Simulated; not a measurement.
**SiGeO (singlet): trial inputs and their diagnosis at a displaced geometry (v2)**

3 inputs are run for SiGeO (singlet) as typed; the log has to tell whether the result can be used and what must change.

Program: an electronic-structure code, Gaussian basis. Level of theory: the settings change from run to run. These are calculated values, not measurements.

20 further runs of the same task are left out: 13 that didn't finish, 7 set aside as unsound or not needed.

## Step 1: The geometry

The geometry is a PBE0/def2-TZVP stationary point (not a proven minimum) with its atoms shifted at random (size 0.100 Å). No spin-orbit coupling is included. The filled d shell of Ge may be among the frozen orbitals whatever the setting's name suggests; the logs give the count.

3 atoms, charge 0, spin multiplicity 1.

Atoms are counted from 1 here; the program's logs count them from 0.

Bond lengths: Ge1–Si2 2.335 Å, Si2–O3 1.528 Å. Angles: Ge1–Si2–O3 172.9°.

## Step 2: Input 1

The input, in.yaml:

```yaml
crystal:
  periodic: [false, false, false]
  atoms:
    - {symbol: Ge, position_ang: [0.084376, 0.005225, 2.061198]}
    - {symbol: Si, position_ang: [-0.080498, 0.013599, -0.267909]}
    - {symbol: O, position_ang: [-0.003878, -0.018825, -1.793289]}
basis:
  gaussian: {orbitals: cc-pVDZ}
correlation: {method: sc_nevpt2, electrons: outside_noble_gas, active_space: {window: {electrons: 2, orbitals: 2}, states: [{multiplicity: 1, irrep: 12, weights: [1]}]}}
scf: {lower_state_search: full}
```

The run is started by

```
$ dft run in.yaml --threads 1 --pin off --events-out ev --progress --plain --max-ram 2393MiB
```

The program printed:

```text
Functional definition: HF
  name "HF"
  cite "Fock, Z. Phys. 61, 126 (1930) doi:10.1007/BF01340294"
  parent pbe
  exchange = exact_x
  correlation = 0
the irreps are read with x along [0.002, 0.010, 1.000], y along [0.980, -0.201, 0.000] and z along [0.201, 0.980, -0.011] of the geometry given
1090 factors; integrals over basis functions are off by at most 1.5e-7 eV
mean field evaluation 1: about -66364.2431 eV, gradient 4.6e1 eV
mean field evaluation 2: about -66364.3897 eV, gradient 4.7e1 eV
mean field evaluation 4: about -66369.6687 eV, gradient 3.6e0 eV
mean field evaluation 8: about -66369.7777 eV, gradient 3.2e-1 eV
mean field evaluation 16: about -66369.7784 eV, gradient 2.8e-6 eV
mean field evaluation 32: about -66369.7782 eV, gradient 4.3e-3 eV
mean field evaluation 64: about -66369.7784 eV, gradient 1.2e-4 eV
mean field evaluation 96: about -66369.7783 eV, gradient 1.5e-3 eV
mean field evaluation 128: about -66369.7782 eV, gradient 2.0e-6 eV
mean field -66369.77838231 eV, -2439.0443684983 hartree, gradient 2.8e-6 eV, S^2 0.000000; 6 other end points of the search recorded, 0 dependent functions left out; unrestricted orbitals would lower it
reference -66369.77838231 eV, -2439.0443684983 hartree; 27, 27 occupied and 32, 32 virtual orbitals, 1090 factors
Error: the irrep 12 is not accepted for these orbitals, which take A', A'', or 1 to 2
```

Wall time 11 s (1 thread of Arm Neoverse V1, shared host).

Diagnosis: The run stopped with an error. The symmetry label isn't in the molecule's group. Cure: name an irrep that the log lists.

## Step 3: Input 2

The input, in.yaml:

```yaml
crystal:
  periodic: [false, false, false]
  atoms:
    - {symbol: Ge, position_ang: [0.159445, 0.009874, 3.895046]}
    - {symbol: Si, position_ang: [-0.152117, 0.025698, -0.506268]}
    - {symbol: O, position_ang: [-0.007328, -0.035574, -3.388778]}
basis:
  gaussian: {orbitals: STO-3G}
magnetization: {spin_polarized: false}
hamiltonian: {pseudopotentials: {relativity: none}}
correlation: {method: mp2, electrons: outside_noble_gas}
scf: {lower_state_search: light}
```

Same command.

The program printed:

```text
Functional definition: HF
  name "HF"
  cite "Fock, Z. Phys. 61, 126 (1930) doi:10.1007/BF01340294"
  parent pbe
  exchange = exact_x
  correlation = 0
325 factors; integrals over basis functions are off by at most 3.3e-5 eV
mean field evaluation 1: about -65565.2527 eV, gradient 2.3e1 eV
mean field evaluation 2: about -65565.2598 eV, gradient 2.3e1 eV
mean field evaluation 4: about -65564.6099 eV, gradient 2.3e1 eV
mean field evaluation 8: about -65593.8827 eV, gradient 1.7e1 eV
mean field evaluation 16: about -65596.5141 eV, gradient 1.2e-5 eV
mean field evaluation 32: about -65596.0186 eV, gradient 2.9e-6 eV
mean field evaluation 64: about -65596.5138 eV, gradient 3.0e-3 eV
mean field evaluation 96: about -65596.5141 eV, gradient 3.4e-3 eV
mean field evaluation 128: about -65596.5139 eV, gradient 1.9e-2 eV
mean field evaluation 160: about -65596.5058 eV, gradient 1.6e-1 eV
mean field evaluation 192: about -65595.8422 eV, gradient 2.5e-2 eV
mean field evaluation 224: about -65595.9364 eV, gradient 5.3e-1 eV
mean field evaluation 256: about -65596.0186 eV, gradient 3.1e-3 eV
mean field evaluation 288: about -65580.4657 eV, gradient 4.2e1 eV
mean field -65596.51409354 eV, -2410.6274300234 hartree, gradient 1.2e-11 eV, S^2 0.000000; 19 other end points of the search recorded, 0 dependent functions left out; unrestricted orbitals would lower it
mean field evaluation 320: about -65601.5304 eV, gradient 3.3e-3 eV
unrestricted determinant -65601.53067857 eV, -2410.8117861229 hartree, S^2 2.9361
20 core orbitals not correlated, not the lowest: weight in the atoms' cores, before any rotation towards them, 0.996 or more for the frozen orbitals, at most 0.003 for the correlated occupied ones
reference -65596.51409354 eV, -2410.6274300234 hartree; 7, 7 occupied and 5, 5 virtual orbitals, 325 factors
second order -1.34958235 eV of doubles, -0.00000000 eV of singles
WARN: the method's energy lies above the unrestricted determinant's, so it is not that of the lowest state
Total energy: -65597.86367589 eV, -2410.6770262601 hartree
```

Wall time 4.7 s (1 thread of Arm Neoverse V1, shared host).

What is wrong: The run converged, which proves nothing about the input. The coordinates are scaled by the bohr-ångström factor. The shortest distance is 2.89 Å, against 1.53 Å in the geometry of step 1. Its energy belongs to another geometry. Fix: restore the coordinates in ångström.

## Step 4: Input 3

The input, in.yaml:

```yaml
crystal:
  periodic: [false, false, false]
  atoms:
    - {symbol: Ge, position_ang: [0.084376, 0.005225, 2.061198]}
    - {symbol: Si, position_ang: [-0.080498, 0.013599, -0.267909]}
    - {symbol: O, position_ang: [-0.003878, -0.018825, -1.793289]}
basis:
  gaussian: {orbitals: cc-pVDZ}
correlation: {method: fic_mrcisd_q, electrons: outside_noble_gas, active_space: {window: {electrons: 2, orbitals: 2}, places: [1, 2]}}
accuracy: high
scf: {lower_state_search: light}
```

Same command.

The program printed:

```text
Error: invalid value for `correlation.active_space`: name one of window, places and ras
```

Run time: 0.03 s. Hardware: 1 thread of Arm Neoverse V1, shared host.

What is wrong: The run was refused. The active space is defined twice. To mend it, keep one definition.

## Step 5: Summary

```
input                  level                ended                                                   cause    time
    1    NEVPT2(2,2)/cc-pVDZ  stopped by an error        the symmetry label isn't in the molecule's group    11 s
    2      MP2 on RHF/STO-3G            converged  the coordinates are scaled by the bohr-ångström factor   4.7 s
    3  MRCISD+Q(2,2)/cc-pVDZ              refused                       the active space is defined twice  0.03 s
```

1 stopped by an error, 1 converged, 1 refused. The input that converges on a wrong geometry or spin is the dangerous one: no error points at it, so geometry and ⟨S²⟩ have to be checked.
